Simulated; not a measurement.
**BGeC (quartet): one geometry, many settings at a displaced geometry (v1)**

What do other methods and options give for BGeC (quartet) at this geometry, and how long do they take?

Method: the settings change from run to run; program: unnamed code, Gaussian basis.

29 further runs of the same task are left out: 14 that didn't finish, 15 set aside as unsound or not needed. Runs told in other sessions of the task aren't counted.

## 1. The system

The geometry is a PBE0/def2-TZVP stationary point (not a proven minimum) with its atoms shifted at random (size 0.040 Å). No spin-orbit coupling is included. The filled d shell of Ge may be among the frozen orbitals whatever the setting's name suggests.

3 atoms, charge 0, spin multiplicity 4.

Atoms are counted from 1 here; the program's logs count them from 0.

Bond lengths: B1–Ge2 1.964 Å, Ge2–C3 1.921 Å. Angles: B1–Ge2–C3 112.6°.

As a file:

```xyz
3

B    -0.0053   -0.9357    1.5935
Ge   -0.0061    0.2557    0.0325
C     0.0418   -0.7045   -1.6311
```

## 2. CISD/def2-SVPD

Contents of in.yaml:

```yaml
crystal:
  periodic: [false, false, false]
  atoms:
    - {symbol: B, position_ang: [-0.005296, -0.935651, 1.593529]}
    - {symbol: Ge, position_ang: [-0.006129, 0.255740, 0.032529]}
    - {symbol: C, position_ang: [0.041835, -0.704507, -1.631089]}
basis:
  gaussian: {orbitals: def2-SVPD}
magnetization: {spin_polarized: false, initial_magnetization: 3}
correlation: {active_space: {ras: {orbitals: [4, 3, 55], electrons: 11, max_holes: 2, max_particles: 2}, fixed_orbitals: true}}
```

Command:

```console
$ dft run in.yaml --threads 1 --pin off --events-out ev --progress --plain --max-ram 2393MiB
```

Standard output:

```text
Functional definition: HF
  name "HF"
  cite "Fock, Z. Phys. 61, 126 (1930) doi:10.1007/BF01340294"
  parent pbe
  exchange = exact_x
  correlation = 0
767 factors; integrals over basis functions are off by at most 5.9e-4 eV
mean field evaluation 1: about -58154.7129 eV, gradient 1.2e1 eV
mean field evaluation 2: about -58154.7294 eV, gradient 1.2e1 eV
mean field evaluation 4: about -58156.0661 eV, gradient 3.1e0 eV
mean field evaluation 8: about -58156.8268 eV, gradient 1.8e0 eV
mean field evaluation 16: about -58157.4234 eV, gradient 5.7e-1 eV
mean field evaluation 32: about -58154.7129 eV, gradient 1.2e1 eV
mean field evaluation 64: about -58157.1318 eV, gradient 8.1e-1 eV
mean field evaluation 96: about -58157.4262 eV, gradient 6.6e-1 eV
mean field evaluation 128: about -58155.7235 eV, gradient 1.2e1 eV
mean field evaluation 160: about -58157.3508 eV, gradient 2.5e0 eV
mean field evaluation 192: about -58158.4592 eV, gradient 2.2e-1 eV
mean field evaluation 224: about -58157.8059 eV, gradient 1.1e0 eV
mean field evaluation 256: about -58156.9967 eV, gradient 3.0e-1 eV
mean field -58158.46051857 eV, -2137.2840028370 hartree, gradient 2.4e-6 eV, S^2 3.750000; 20 other end points of the search recorded, 0 dependent functions left out
reference -58158.46051857 eV, -2137.2840028370 hartree; 23, 20 occupied and 55, 58 virtual orbitals, 767 factors
state -58164.54397141 eV, -2137.5075656055 hartree
Total energy: -58164.54397141 eV, -2137.5075656055 hartree
```

It took 53 s on 1 thread of Arm Neoverse V1, shared host; peak memory 0.25 GiB.

From the report: 328,147 determinants.

## 3. CCSDT on ROHF/STO-3G

Contents of in.yaml:

```yaml
crystal:
  periodic: [false, false, false]
  atoms:
    - {symbol: B, position_ang: [-0.005296, -0.935651, 1.593529]}
    - {symbol: Ge, position_ang: [-0.006129, 0.255740, 0.032529]}
    - {symbol: C, position_ang: [0.041835, -0.704507, -1.631089]}
basis:
  gaussian: {orbitals: STO-3G}
magnetization: {spin_polarized: false, initial_magnetization: 3}
correlation: {method: ccsdt, electrons: valence}
accuracy: high
scf: {lower_state_search: full}
```

The command is unchanged.

Standard output, shortened:

```text
Functional definition: HF
  name "HF"
  cite "Fock, Z. Phys. 61, 126 (1930) doi:10.1007/BF01340294"
  parent pbe
[...]
426 factors; integrals over basis functions are off by at most 3.7e-9 eV
[...]
mean field -57501.58005613 eV, -2113.1440910920 hartree, gradient 2.0e-8 eV, S^2 3.750000; 32 other end points of the search recorded, 0 dependent functions left out
[...]
determinant -57501.58005613 eV, -2113.1440910920 hartree, with singles and doubles -57504.89378281 eV, -2113.2658683013 hartree
determinant -57501.03395477 eV, -2113.1240222373 hartree, with singles and doubles -57504.08815297 eV, -2113.2362619507 hartree
determinant -57500.77225420 eV, -2113.1144049186 hartree, with singles and doubles -57504.40942380 eV, -2113.2480684360 hartree
determinant -57500.55837498 eV, -2113.1065450024 hartree, with singles and doubles -57503.95378400 eV, -2113.2313239822 hartree
[...]
determinant -57499.71793381 eV, -2113.0756593588 hartree, with singles and doubles -57505.26767185 eV, -2113.2796084702 hartree
[...]
determinant -57498.48886582 eV, -2113.0304919434 hartree, with singles and doubles -57505.22744614 eV, -2113.2781302023 hartree
determinant -57498.48886582 eV, -2113.0304919434 hartree, with singles and doubles -57505.27758180 eV, -2113.2799726540 hartree
unrestricted determinant -57502.88036163 eV, -2113.1918764378 hartree, S^2 5.1318
11 core orbitals not correlated: weight in the atoms' cores, before any rotation towards them, 1.000 or more for the frozen orbitals, at most 0.000 for the correlated occupied ones
reference -57500.25305855 eV, -2113.0953248302 hartree; 12, 9 occupied and 5, 8 virtual orbitals, 426 factors
second order -3.54578297 eV of doubles, -0.07679732 eV of singles
cycle   1  -3.83299296 eV  change   -2.1e-1 eV  update   2.2e-1
[...]
cycle 108  -5.72166562 eV  change  -1.2e-10 eV  update  5.4e-10
Total energy: -57505.97472417 eV, -2113.3055921636 hartree
```

It took 30 s on 1 thread of Arm Neoverse V1, shared host.

From the report: correlation -5.7217 eV; T1 0.074; largest double amplitude 0.38.

## 4. CCSD/cc-pVDZ

Contents of in.yaml:

```yaml
crystal:
  periodic: [false, false, false]
  atoms:
    - {symbol: B, position_ang: [-0.005296, -0.935651, 1.593529]}
    - {symbol: Ge, position_ang: [-0.006129, 0.255740, 0.032529]}
    - {symbol: C, position_ang: [0.041835, -0.704507, -1.631089]}
basis:
  gaussian: {orbitals: cc-pVDZ}
magnetization: {spin_polarized: true, initial_magnetization: 3}
hamiltonian: {xc: {name: r2SCAN}}
correlation: {method: ccsd, electrons: outside_noble_gas}
```

Launched as before.

Standard output, shortened:

```text
Functional definition: r2SCAN
  name "r2SCAN"
  cite "Furness, Kaplan, Ning, Perdew & Sun, J. Phys. Chem. Lett. 11, 8208 (2020) doi:10.1021/acs.jpclett.0c02405"
  cite "Furness, Kaplan, Ning, Perdew & Sun, J. Phys. Chem. Lett. 11, 9248 (2020) doi:10.1021/acs.jpclett.0c03077"
  parent r2scan
[...]
595 factors; integrals over basis functions are off by at most 7.0e-4 eV
[...]
mean field -58219.61983911 eV, -2139.5315664117 hartree, gradient 7.9e-6 eV, S^2 3.888703; 9 other end points of the search recorded, 0 dependent functions left out
16 core orbitals not correlated: weight in the atoms' cores, before any rotation towards them, 0.998 or more for the frozen orbitals, at most 0.001 for the correlated occupied ones
reference -58165.35910453 eV, -2137.5375211951 hartree; 7, 4 occupied and 32, 35 virtual orbitals, 595 factors
second order -6.72975427 eV of doubles, -0.53026991 eV of singles
cycle   1  -6.66864687 eV  change    6.0e-1 eV  update   1.9e-1
[...]
cycle  25  -7.42424929 eV  change   -1.5e-6 eV  update   7.2e-6
WARN: the results are in doubt because among natural orbitals full CI differs from the method by -0.223 eV
Total energy: -58172.78335382 eV, -2137.8103573242 hartree
In doubt: among natural orbitals full CI differs from the method by -0.223 eV
```

Run time: 48 s. Hardware: 1 thread of Arm Neoverse V1, shared host.

From the report: ⟨S²⟩ of the determinant 3.889 (pure quartet: 3.75); correlation -7.4242 eV; T1 0.028; largest double amplitude 0.09. The orbitals are Kohn-Sham ones, so correlation energy and T1 don't compare with those on Hartree-Fock orbitals. The program marks this result as in doubt; its last lines say why.

## 5. BCCD on ROHF/cc-pVDZ

Contents of in.yaml:

```yaml
crystal:
  periodic: [false, false, false]
  atoms:
    - {symbol: B, position_ang: [-0.005296, -0.935651, 1.593529]}
    - {symbol: Ge, position_ang: [-0.006129, 0.255740, 0.032529]}
    - {symbol: C, position_ang: [0.041835, -0.704507, -1.631089]}
basis:
  gaussian: {orbitals: cc-pVDZ, fitting: {mean_field: def2-universal-jkfit}}
magnetization: {spin_polarized: false, initial_magnetization: 3}
correlation: {method: bccd, electrons: outside_noble_gas}
```

Launched as before.

Standard output, shortened:

```text
Functional definition: HF
  name "HF"
  cite "Fock, Z. Phys. 61, 126 (1930) doi:10.1007/BF01340294"
  parent pbe
[...]
416 factors; integrals over basis functions are off by at most 3.1e-2 eV
[...]
mean field -58166.39816664 eV, -2137.5757060233 hartree, gradient 2.3e-6 eV, S^2 3.750000; 30 other end points of the search recorded, 0 dependent functions left out
[...]
determinant -58166.39816664 eV, -2137.5757060233 hartree, with singles and doubles -58173.07796777 eV, -2137.8211841871 hartree
determinant -58165.83377307 eV, -2137.5549649420 hartree, with singles and doubles -58172.31339880 eV, -2137.7930867956 hartree
determinant -58165.67211535 eV, -2137.5490241307 hartree, with singles and doubles -58172.54951742 eV, -2137.8017639948 hartree
determinant -58165.51255010 eV, -2137.5431602159 hartree, with singles and doubles -58172.93332431 eV, -2137.8158686380 hartree
[...]
determinant -58165.45923097 eV, -2137.5412007738 hartree, with singles and doubles -58172.94238534 eV, -2137.8162016246 hartree
determinant -58165.45923097 eV, -2137.5412007738 hartree, with singles and doubles -58172.99175514 eV, -2137.8180159314 hartree
unrestricted determinant -58167.14005091 eV, -2137.6029697673 hartree, S^2 4.8594
16 core orbitals not correlated: weight in the atoms' cores, before any rotation towards them, 0.999 or more for the frozen orbitals, at most 0.001 for the correlated occupied ones
reference -58166.39816664 eV, -2137.5757060233 hartree; 7, 4 occupied and 32, 35 virtual orbitals, 416 factors
second order -5.14625466 eV of doubles, -0.09759034 eV of singles
cycle   1  -6.62879646 eV  change    9.3e-2 eV  update   6.2e-2
[...]
cycle  25  -6.64244145 eV  change   -1.8e-6 eV  update   1.0e-5
WARN: the results are in doubt because among natural orbitals full CI differs from the method by -0.143 eV
Total energy: -58173.04060809 eV, -2137.8198112441 hartree
In doubt: among natural orbitals full CI differs from the method by -0.143 eV
```

It took 53 s on 1 thread of Arm Neoverse V1, shared host.

From the report: correlation -6.6424 eV; largest double amplitude 0.09. The program marks this result as in doubt; its last lines say why.

## 6. CCSD on UHF/cc-pVDZ

Contents of in.yaml:

```yaml
crystal:
  periodic: [false, false, false]
  atoms:
    - {symbol: B, position_ang: [-0.005296, -0.935651, 1.593529]}
    - {symbol: Ge, position_ang: [-0.006129, 0.255740, 0.032529]}
    - {symbol: C, position_ang: [0.041835, -0.704507, -1.631089]}
basis:
  gaussian: {orbitals: cc-pVDZ}
magnetization: {spin_polarized: true, initial_magnetization: 3}
correlation: {method: ccsd, electrons: valence, diis_vectors: 4}
```

Same command.

Standard output, shortened:

```text
Functional definition: HF
  name "HF"
  cite "Fock, Z. Phys. 61, 126 (1930) doi:10.1007/BF01340294"
  parent pbe
[...]
595 factors; integrals over basis functions are off by at most 7.0e-4 eV
[...]
mean field -58167.14226337 eV, -2137.6030510736 hartree, gradient 5.6e-6 eV, S^2 4.859494; 29 other end points of the search recorded, 0 dependent functions left out
determinant -58167.14226337 eV, -2137.6030510736 hartree, with singles and doubles -58173.46612788 eV, -2137.8354488079 hartree
determinant -58167.14200628 eV, -2137.6030416259 hartree, with singles and doubles -58173.45520318 eV, -2137.8350473329 hartree
determinant -58167.13903739 eV, -2137.6029325211 hartree, with singles and doubles -58173.44604704 eV, -2137.8347108507 hartree
determinant -58167.13378370 eV, -2137.6027394517 hartree, with singles and doubles -58173.44455537 eV, -2137.8346560328 hartree
[...]
determinant -58166.81358033 eV, -2137.5909721950 hartree, with singles and doubles -58173.63267793 eV, -2137.8415694095 hartree
determinant -58166.75328328 eV, -2137.5887563190 hartree, with singles and doubles -58173.57123914 eV, -2137.8393115756 hartree
determinant -58166.56021323 eV, -2137.5816611255 hartree, with singles and doubles -58173.64615225 eV, -2137.8420645818 hartree
11 core orbitals not correlated: weight in the atoms' cores, before any rotation towards them, 1.000 or more for the frozen orbitals, at most 0.000 for the correlated occupied ones
reference -58166.56021330 eV, -2137.5816611281 hartree; 12, 9 occupied and 32, 35 virtual orbitals, 595 factors
second order -5.66132633 eV of doubles, -0.00000000 eV of singles
cycle   1  -7.08593705 eV  change    2.0e-6 eV  update   2.7e-5
cycle   2  -7.08593205 eV  change    5.0e-6 eV  update   8.7e-6
WARN: the results are in doubt because among natural orbitals full CI differs from the method by -0.092 eV
Total energy: -58173.64614534 eV, -2137.8420643278 hartree
In doubt: among natural orbitals full CI differs from the method by -0.092 eV
```

It took 1.9 min on 1 thread of Arm Neoverse V1, shared host.

From the report: ⟨S²⟩ of the determinant 3.786 (pure quartet: 3.75); correlation -7.0859 eV; T1 0.058; largest double amplitude 0.08. The program marks this result as in doubt; its last lines say why.

## 7. All runs side by side

 † marks a result that the program doubts.

```csv
level,correlated,functions,energy (eV),time
CISD/def2-SVPD,outside noble gas,78,-58164.5440,53 s
CCSDT on ROHF/STO-3G,valence,28,-57505.9747,30 s
CCSD/cc-pVDZ (on r2SCAN orbitals) †,outside noble gas,55,-58172.7834,48 s
BCCD on ROHF/cc-pVDZ †,outside noble gas,55,-58173.0406,53 s
CCSD on UHF/cc-pVDZ †,valence,55,-58173.6461,1.9 min
```

## 8. Results

```
quantity                           value
    runs                               5
quickest      CCSDT on ROHF/STO-3G, 30 s
 slowest  CCSD on UHF/cc-pVDZ †, 1.9 min
```

**Reading.** Total energies in different bases, with other cores or another treatment of relativity can't be set against each other. «valence» and «outside noble gas» are the program's key words; the logs give how many orbitals each freezes, and for Ga to Kr the 3d shell needn't follow the word's plain sense. CCSD on UHF/cc-pVDZ † took 4 times as long as CCSDT on ROHF/STO-3G; the jobs differ in more than the method.
